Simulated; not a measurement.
# TiO2: lattice vibrations and screening, part 2 of 4

Aim: for TiO2, relax the cell, relax to small forces and stress, get the zone-centre modes and read the electric field gradients at the nuclei.

DFT PBE, scalar-relativistic, plane waves, PAW. The steps go on from the part before.

## 4. A stricter relaxation

Response functions are second derivatives at a minimum, so forces and stress are first brought close to zero on the mesh and occupations that the response runs use.

Input file input.yaml:

```yaml
crystal:
  lattice:
    - [4.5792132735, 0.0, 0.0]
    - [0.0, 5.5734721022, 0.0]
    - [0.0, 0.0, 4.9233573957]
  atoms:
    - { symbol: Ti, position: [0.5, 0.6774333977, 0.75] }
    - { symbol: Ti, position: [0.0, 0.8225666023, 0.25] }
    - { symbol: Ti, position: [0.5, 0.3225666023, 0.25] }
    - { symbol: Ti, position: [0.0, 0.1774333977, 0.75] }
    - { symbol: O, position: [0.7288753673, 0.6195076508, 0.0809626415] }
    - { symbol: O, position: [0.2288753673, 0.8804923492, 0.9190373585] }
    - { symbol: O, position: [0.7711246327, 0.8804923492, 0.5809626415] }
    - { symbol: O, position: [0.2711246327, 0.6195076508, 0.4190373585] }
    - { symbol: O, position: [0.7288753673, 0.3804923492, 0.5809626415] }
    - { symbol: O, position: [0.2288753673, 0.1195076508, 0.4190373585] }
    - { symbol: O, position: [0.7711246327, 0.1195076508, 0.0809626415] }
    - { symbol: O, position: [0.2711246327, 0.3804923492, 0.9190373585] }
basis:
  ecutwfc: 420
kpoints:
  mp_grid: { grid: [6, 4, 6] }
hamiltonian:
  xc: pbe
scf:
  occupations: { method: fixed }
output:
  forces: true
  stress: true
  eigenvalues: true
relax:
  adjacent_minimum: "off"
  f_tol: 0.001
  max_steps: 60
  cell: { stress_tol: 0.01 }
```

Launch:

```console
> dft run input.yaml --threads 4 --pin off --max-ram 10240MiB --backend cpu --events-out ev --progress --plain --runs-dir out
```

The log of the run:

```text
Warning: RAYON_NUM_THREADS=4 ignored (pool sized by the plan → 4); use --threads N
Engine: dft, aarch64-unknown-linux-gnu
Pseudopotentials: kind: paw
Pseudopotential: Ti, paw, valence charge 12, recommended cutoff 420 eV (normal), Ti.paw
Pseudopotential: O, paw, valence charge 6, recommended cutoff 420 eV (normal), O.paw
Functional definition: PBE
  parameter kappa = 0.804
  parameter beta = 0.06672455060314922
  exchange = pbe_x(kappa = kappa, mu = beta*pi^2/3)
  correlation = pbe_c(beta = beta)
Crystal: 12 atoms, lattice volume = 125.655 Å³
Basis set: ecut = 420 eV, 2461 PW (Γ), exchange–correlation on 64×80×72 points (8 copies of the dense FFT grid, shifted against one another)
Bands: 60, of which v1, the nominal top of the filled ones, is band 48 counted from 1 (47 counted from 0)
Symmetry: 8 space group operations
Space group: Pbcn (ITA 60), of the structure as read, at distance tolerance 5.0e-5 Å
k-points: 48 of 144
Non-local potential: Ti, projectors of the file, l = 0: 3, l = 1: 2, l = 2: 3, l = 3: 1
Non-local potential: O, projectors of the file, l = 0: 2, l = 1: 2, l = 2: 1
PAW form: soft (Blöchl's): semilocal exchange-correlation on the pseudo side does not see the compensation charge
PAW one-centre angular grid: Ti, 590 points (default); XC on 64 Gauss nodes
PAW one-centre angular grid: O, 110 points (default); XC on 64 Gauss nodes
Initial density: superposition of atomic densities (neutral atoms: chi_scale 0, normalization atom), corrected by the library's trained network
Initial wavefunctions: pseudopotential atomic-orbital guess
Functional: x = pbe(κ = 0.804, μ = 0.2195149727645171), c = pbe(β = 0.06672455060314922)
SCF iter   1: F=—  HF=-14554.671844 eV  |F-HF|=—  |Δ(HF+E_count)|=         —  Δρ=3.91e-3  dr2=6.68e-3  ethr=1.77e-3  ⟨swp⟩=3.0  Hψ=9538  notcnv=0  defer=325
preconditioner: auto → Resta (q_TF=auto, 2.609 Å⁻¹)  ε∞=8.9  [insulator: Δε(μ)=2.600 eV  Ē_g=9.435 eV  n_scr=34 (ndim 8)  ℏωp=26.5 eV  f_vac=0.017  ε∞_Penn≈8.9]
SCF iter   2: F=—  HF=-14554.673104 eV  |F-HF|=—  |Δ(HF+E_count)|=   1.26e-3  Δρ=2.11e-3  dr2=2.02e-3  ethr=6.96e-6  ⟨swp⟩=3.0  Hψ=5724  notcnv=0  defer=472
SCF iter   3: F=—  HF=-14554.673738 eV  |F-HF|=—  |Δ(HF+E_count)|=   6.34e-4  Δρ=1.12e-3  dr2=7.11e-4  ethr=2.11e-6  ⟨swp⟩=2.0  Hψ=3832  notcnv=0  defer=472
SCF iter   4: F=—  HF=-14554.673985 eV  |F-HF|=—  |Δ(HF+E_count)|=   2.46e-4  Δρ=1.42e-4  dr2=1.20e-5  ethr=7.41e-7  ⟨swp⟩=2.0  Hψ=3708  notcnv=0  defer=304
SCF iter   5: F=—  HF=-14554.673770 eV  |F-HF|=—  |Δ(HF+E_count)|=   2.15e-4  Δρ=3.51e-5  dr2=1.02e-6  ethr=1.25e-8  ⟨swp⟩=2.0  Hψ=4209  notcnv=0  defer=304
SCF iter   6: F=-14554.673771 eV  HF=-14554.673770 eV  |F-HF|=5.81e-8  |Δ(HF+E_count)|=   5.29e-7  Δρ=8.50e-6  dr2=9.32e-8  ethr=1.04e-10  ⟨swp⟩=9.4  Hψ=14263  notcnv=0
SCF 1 converged in 6 iterations: F = -14554.673771 eV  dr2 = 9.32e-8
relax step   1: F+E_penalty+E_count = -14554.67377053 eV  Δ(F+E_penalty+E_count) = +0.000e0 eV  max|allowed force component| = 3.742e-4 eV/Å  Δτ_max = 0.0000 Å  P = +0.008 GPa  Ω = 125.655 Å³  (6 SCF iters, dr2 threshold 1.00e-7 eV, accepted)
Crystal: 12 atoms, lattice volume = 125.659 Å³
Initial density: handed on by an earlier stage of this run
Initial wavefunctions: those handed on with the density
iter 1 solved again at ethr=2.35e-10 eV; its pass at ethr=3.10e-3 eV (dr2=2.25e-7 eV) is discarded
SCF iter   1: F=—  HF=-14554.673979 eV  |F-HF|=—  |Δ(HF+E_count)|=         —  Δρ=1.53e-5  dr2=2.13e-7  ethr=2.35e-10  ⟨swp⟩=3.0  Hψ=11091  notcnv=0
preconditioner: auto → Resta (q_TF=auto, 2.609 Å⁻¹)  ε∞=8.9  [insulator: Δε(μ)=2.621 eV  Ē_g=9.447 eV  n_scr=34 (ndim 8)  ℏωp=26.5 eV  f_vac=0.018  ε∞_Penn≈8.9]
SCF iter   2: F=—  HF=-14554.673751 eV  |F-HF|=—  |Δ(HF+E_count)|=   2.28e-4  Δρ=8.74e-6  dr2=7.52e-8  ethr=2.22e-10  ⟨swp⟩=2.0  Hψ=4188  notcnv=0
SCF iter   3: F=—  HF=-14554.673751 eV  |F-HF|=—  |Δ(HF+E_count)|=   2.09e-8  Δρ=5.16e-6  dr2=3.28e-8  ethr=7.83e-11  ⟨swp⟩=2.0  Hψ=3675  notcnv=0
SCF iter   4: F=—  HF=-14554.673751 eV  |F-HF|=—  |Δ(HF+E_count)|=   1.20e-8  Δρ=1.12e-6  dr2=1.25e-9  ethr=3.41e-11  ⟨swp⟩=2.0  Hψ=3728  notcnv=0
SCF iter   5: F=-14554.673751 eV  HF=-14554.673751 eV  |F-HF|=2.73e-11  |Δ(HF+E_count)|=  7.04e-10  Δρ=3.22e-7  dr2=1.10e-10  ethr=1.14e-12  ⟨swp⟩=6.9  Hψ=11652  notcnv=0
SCF 2 converged in 5 iterations: F = -14554.673751 eV  dr2 = 1.10e-10
relax step   2: F+E_penalty+E_count = -14554.67375094 eV  Δ(F+E_penalty+E_count) = +1.960e-5 eV  max|allowed force component| = 4.258e-4 eV/Å  Δτ_max = 0.0000 Å  P = +0.002 GPa  Ω = 125.659 Å³  energy of the carried Pulay correction = -2.023e-5 eV  (5 SCF iters, dr2 threshold 1.09e-9 eV, accepted)
Initial wavefunctions: pseudopotential atomic-orbital guess (no wavefunctions were taken with the density)
iter 1 solved again at ethr=3.70e-9 eV; its pass at ethr=3.10e-3 eV (dr2=3.55e-6 eV) is discarded
SCF iter   1: F=—  HF=-14554.673966 eV  |F-HF|=—  |Δ(HF+E_count)|=         —  Δρ=1.94e-6  dr2=9.28e-10  ethr=3.70e-9  ⟨swp⟩=4.0  Hψ=17816  notcnv=0  defer=469
preconditioner: auto → Resta (q_TF=auto, 2.609 Å⁻¹)  ε∞=8.9  [insulator: Δε(μ)=2.621 eV  Ē_g=9.450 eV  n_scr=34 (ndim 8)  ℏωp=26.5 eV  f_vac=0.018  ε∞_Penn≈8.9]
SCF iter   2: F=—  HF=-14554.673738 eV  |F-HF|=—  |Δ(HF+E_count)|=   2.28e-4  Δρ=9.44e-7  dr2=3.43e-10  ethr=1.00e-12  ⟨swp⟩=3.1  Hψ=6418  notcnv=0  defer=469
SCF iter   3: F=—  HF=-14554.673738 eV  |F-HF|=—  |Δ(HF+E_count)|=  2.35e-10  Δρ=5.84e-7  dr2=8.79e-11  ethr=1.00e-12  ⟨swp⟩=1.5  Hψ=3051  notcnv=0  defer=469
SCF iter   4: F=—  HF=-14554.673738 eV  |F-HF|=—  |Δ(HF+E_count)|=  1.58e-10  Δρ=3.86e-7  dr2=4.87e-11  ethr=1.00e-12  ⟨swp⟩=1.0  Hψ=2573  notcnv=0  defer=469
SCF iter   5: F=-14554.673738 eV  HF=-14554.673738 eV  |F-HF|=1.82e-12  |Δ(HF+E_count)|=  1.13e-10  Δρ=7.00e-8  dr2=2.00e-12  ethr=1.00e-12  ⟨swp⟩=10.5  Hψ=15549  notcnv=0
SCF 3 converged in 5 iterations: F = -14554.673738 eV  dr2 = 2.00e-12
relax step   3: F+E_penalty+E_count = -14554.67373751 eV  Δ(F+E_penalty+E_count) = +1.343e-5 eV  max|allowed force component| = 4.242e-4 eV/Å  Δτ_max = 0.0000 Å  P = +0.002 GPa  Ω = 125.659 Å³  stress off target by 4.94e-3 GPa  SCF on the basis re-selected at this cell (its energy is not comparable with the rows above)  (5 SCF iters)
basis re-selected at this cell: Δ(F+E_penalty+E_count) = +1.343e-5 eV, ΔP = +0.000 GPa vs the last step (what re-selecting the basis moved, of the pressure what is left beyond the Pulay correction that the steps carried, after the strain that the cell walked since its last selection, with what the two solves' SCF thresholds leave and, on support functions, any second-order correction that the steps lacked; it is no measure of the basis error at this ecutwfc). This SCF's stress stands 4.94e-3 GPa from its target on what of the cell is left free (relax.cell.stress_tol is 1.00e-2 GPa) and its largest allowed force component is 4.24e-4 eV/Å (relax.f_tol is 1.00e-3 eV/Å): within both
SCF converged after 5 iterations
Free energy (F): -14554.673738 eV
Harris-Foulkes:  -14554.673738 eV  (|F-HF|=1.82e-12)
Internal energy: -14554.673738 eV  (E = F + TS)
E sigma→0 (E₀):  -14554.673738 eV
Fermi energy:    8.665205 eV
--- Per-component energies (eV) ---
  E_band       = -781.275771
  E_kinetic    = 2489.073570
  E_local      = -6054.581498  (includes V_loc(G=0)·N_el)
  E_nonlocal   = 393.842632
  E_hartree    = 2294.040252
  E_xc         = -984.210134
  E_vxc        = -1246.357084  (∫ρ·V_xc dr)
  E_paw        = -5443.742431  (= ΣΔE_a)
  E_vpaw       = -951.353739  (= ΣTr[D̂ρ^β])
  E_aug_tail   = 0.019879  (compensation charges beyond the density's cutoff)
  E_ewald      = -7249.116007
  E_smearing   = -0.000000  (= −TS)
  E_closure    = 0.000000  (closes the sum)
  Σ components = -14554.673738   (vs F -14554.673738, Δ=0.00e0)
--- Forces (eV/Å), atoms counted from 1 ---
  atom   1  Ti     0.00000000     0.00002742    -0.00000000
  atom   2  Ti    -0.00000000    -0.00002742    -0.00000000
  atom   3  Ti    -0.00000000    -0.00002742     0.00000000
  atom   4  Ti     0.00000000     0.00002742     0.00000000
  atom   5  O      0.00007113     0.00013649    -0.00042418
  atom   6  O      0.00007113    -0.00013649     0.00042418
  atom   7  O     -0.00007113    -0.00013649    -0.00042418
  atom   8  O     -0.00007113     0.00013649     0.00042418
  atom   9  O      0.00007113    -0.00013649    -0.00042418
  atom  10  O      0.00007113     0.00013649     0.00042418
  atom  11  O     -0.00007113     0.00013649    -0.00042418
  atom  12  O     -0.00007113    -0.00013649     0.00042418
  max |Σ_I F_I| component: 2.01e-18 eV/Å
--- Stress (GPa, compression-positive) ---
        0.001739      -0.000000       0.000000
       -0.000000       0.004939       0.000000
        0.000000       0.000000      -0.001159
  P = ⅓ Tr σ = 0.0018 GPa (0.018 kbar)
--- Band table (eV; the first three rows and the last of 48) ---
  k-point 0: bands = ["-47.7255", "-47.7050", "-47.7005", "-47.6942", "-24.1495", "-24.0818", "-24.0494", "-23.9923", "-23.9915", "-23.9894", "-23.9689", "-23.9420", "-23.9053", "-23.8844", "-23.8742", "-23.8645", "-9.0361", "-7.8500", "-7.7436", "-7.5549", "-7.5010", "-7.4504", "-7.3086", "-7.2135", "3.7704", "3.9100", "4.3816", "4.3966", "4.7925", "4.8968", "5.0236", "5.3389", "5.6270", "5.6869", "6.2064", "6.2895", "6.3566", "6.4742", "6.5269", "6.9668", "7.1283", "7.1324", "7.7962", "8.0657", "8.1718", "8.2436", "8.6579", "8.6652", "11.3331", "11.3436", "11.4666", "11.5018", "11.5884", "11.9622", "12.2342", "12.3769", "12.4537", "12.6663", "13.0707", "13.3226"]
  k-point 1: bands = ["-47.7234", "-47.7047", "-47.7008", "-47.6963", "-24.1336", "-24.0961", "-24.0427", "-24.0394", "-23.9703", "-23.9680", "-23.9479", "-23.9359", "-23.9086", "-23.8950", "-23.8894", "-23.8687", "-8.9420", "-7.8579", "-7.7628", "-7.6325", "-7.4270", "-7.4160", "-7.3866", "-7.2442", "3.8688", "4.1387", "4.3410", "4.3907", "4.4123", "4.9347", "5.1427", "5.2492", "5.5959", "5.7113", "6.1480", "6.3863", "6.3920", "6.6658", "6.6958", "6.7078", "7.0217", "7.5282", "7.6500", "7.8486", "7.9565", "8.3105", "8.5476", "8.6273", "11.4100", "11.4436", "11.4516", "11.5122", "11.7226", "11.8902", "12.3122", "12.3227", "12.5724", "12.7349", "13.0086", "13.3469"]
  k-point 2: bands = ["-47.7177", "-47.7039", "-47.7021", "-47.7016", "-24.1128", "-24.0901", "-24.0859", "-24.0152", "-23.9733", "-23.9408", "-23.9315", "-23.9255", "-23.9191", "-23.9152", "-23.9109", "-23.8797", "-8.6813", "-7.9879", "-7.7842", "-7.7168", "-7.4793", "-7.3578", "-7.3565", "-7.3262", "4.0006", "4.0072", "4.4391", "4.4669", "4.7453", "4.7719", "5.0518", "5.2239", "5.5080", "5.8531", "6.0869", "6.1967", "6.4718", "6.6573", "6.8327", "6.8611", "6.9359", "7.2441", "7.5439", "7.7650", "7.9499", "8.3720", "8.4188", "8.5043", "11.3468", "11.3919", "11.5832", "11.6356", "12.0396", "12.0469", "12.2683", "12.4348", "12.6690", "12.7972", "12.8849", "13.3013"]
  k-point 47: bands = ["-47.7063", "-47.7063", "-47.7063", "-47.7063", "-24.1057", "-24.1057", "-24.1057", "-24.1057", "-23.9310", "-23.9310", "-23.9310", "-23.9310", "-23.8901", "-23.8901", "-23.8901", "-23.8901", "-7.9858", "-7.9858", "-7.9858", "-7.9858", "-7.4529", "-7.4529", "-7.4529", "-7.4529", "4.3294", "4.3294", "4.3294", "4.3294", "4.8721", "4.8721", "4.8721", "4.8721", "5.9939", "5.9939", "5.9939", "5.9939", "6.8999", "6.8999", "6.8999", "6.8999", "7.4204", "7.4204", "7.4204", "7.4204", "7.8853", "7.8853", "7.8853", "7.8853", "11.6898", "11.6898", "11.6898", "11.6898", "12.1339", "12.1339", "12.1339", "12.1339", "12.5397", "12.5397", "12.5397", "12.5397"]
--- Relaxed structure (2 steps of the walk, 2 accepted, 1 SCFs on fresh bases) ---
  F+E_penalty+E_count = -14554.67373751 eV   max|allowed force component| = 4.242e-4 eV/Å   (the final SCF, on the basis selected at the relaxed cell)
  cell:  # Å, volume = 125.6590 Å³
    - [4.579092075928362, -8.803904826156735e-35, 0.0]
    - [-1.0715447175821196e-34, 5.573887693488089, 1.9150891325634186e-20]
    - [0.0, 1.6917045732603658e-20, 4.9232950312414046]
  atoms:
    - { symbol: Ti, position: [0.5, 0.6774257696782519, 0.75] }
    - { symbol: Ti, position: [-1.775567721788008e-56, 0.8225742303217479, 0.24999999999999997] }
    - { symbol: Ti, position: [0.5, 0.322574230321748, 0.24999999999999997] }
    - { symbol: Ti, position: [-6.682444445547026e-52, 0.17742576967825194, 0.75] }
    - { symbol: O, position: [0.728875765224231, 0.6195121994609135, 0.08096946997204421] }
    - { symbol: O, position: [0.2288757652242311, 0.8804878005390865, 0.9190305300279556] }
    - { symbol: O, position: [0.7711242347757689, 0.8804878005390865, 0.5809694699720442] }
    - { symbol: O, position: [0.27112423477576886, 0.6195121994609135, 0.4190305300279558] }
    - { symbol: O, position: [0.728875765224231, 0.38048780053908643, 0.5809694699720442] }
    - { symbol: O, position: [0.2288757652242311, 0.11951219946091353, 0.4190305300279558] }
    - { symbol: O, position: [0.7711242347757689, 0.11951219946091353, 0.08096946997204421] }
    - { symbol: O, position: [0.27112423477576886, 0.38048780053908643, 0.9190305300279556] }
```

It took 18 s on 4 threads of Arm Neoverse V1, shared host; peak memory 0.66 GiB.

The steps of the relaxation:

```csv
step,energy from step 1 (eV/cell),largest force component (eV/Å),pressure (GPa),volume (Å³)
1,0.0000,0.0004,0.01,125.65
2,0.0000,0.0004,0.00,125.66
3,0.0000,0.0004,0.00,125.66
```

Step 1 is the start. Step 3 repeats the geometry before it on a plane-wave basis chosen anew for that cell, so its energy need not be comparable with the rows above.

|  | before | after | change |
| --- | --- | --- | --- |
| a (Å) | 4.579 | 4.579 | 0.0 % |
| b (Å) | 5.573 | 5.574 | 0.0 % |
| c (Å) | 4.923 | 4.923 | 0.0 % |
| volume (Å³/atom) | 10.47 | 10.47 | 0.0 % |
| shortest distance (Å) | 1.875 | 1.875 | 0.0 % |
| space group (0.01 Å) | Pbcn | Pbcn | same |

Forces and stress were held to the start's 8 operations: a distortion of lower symmetry was not tested.

(Part 2 of 4 ends here.)
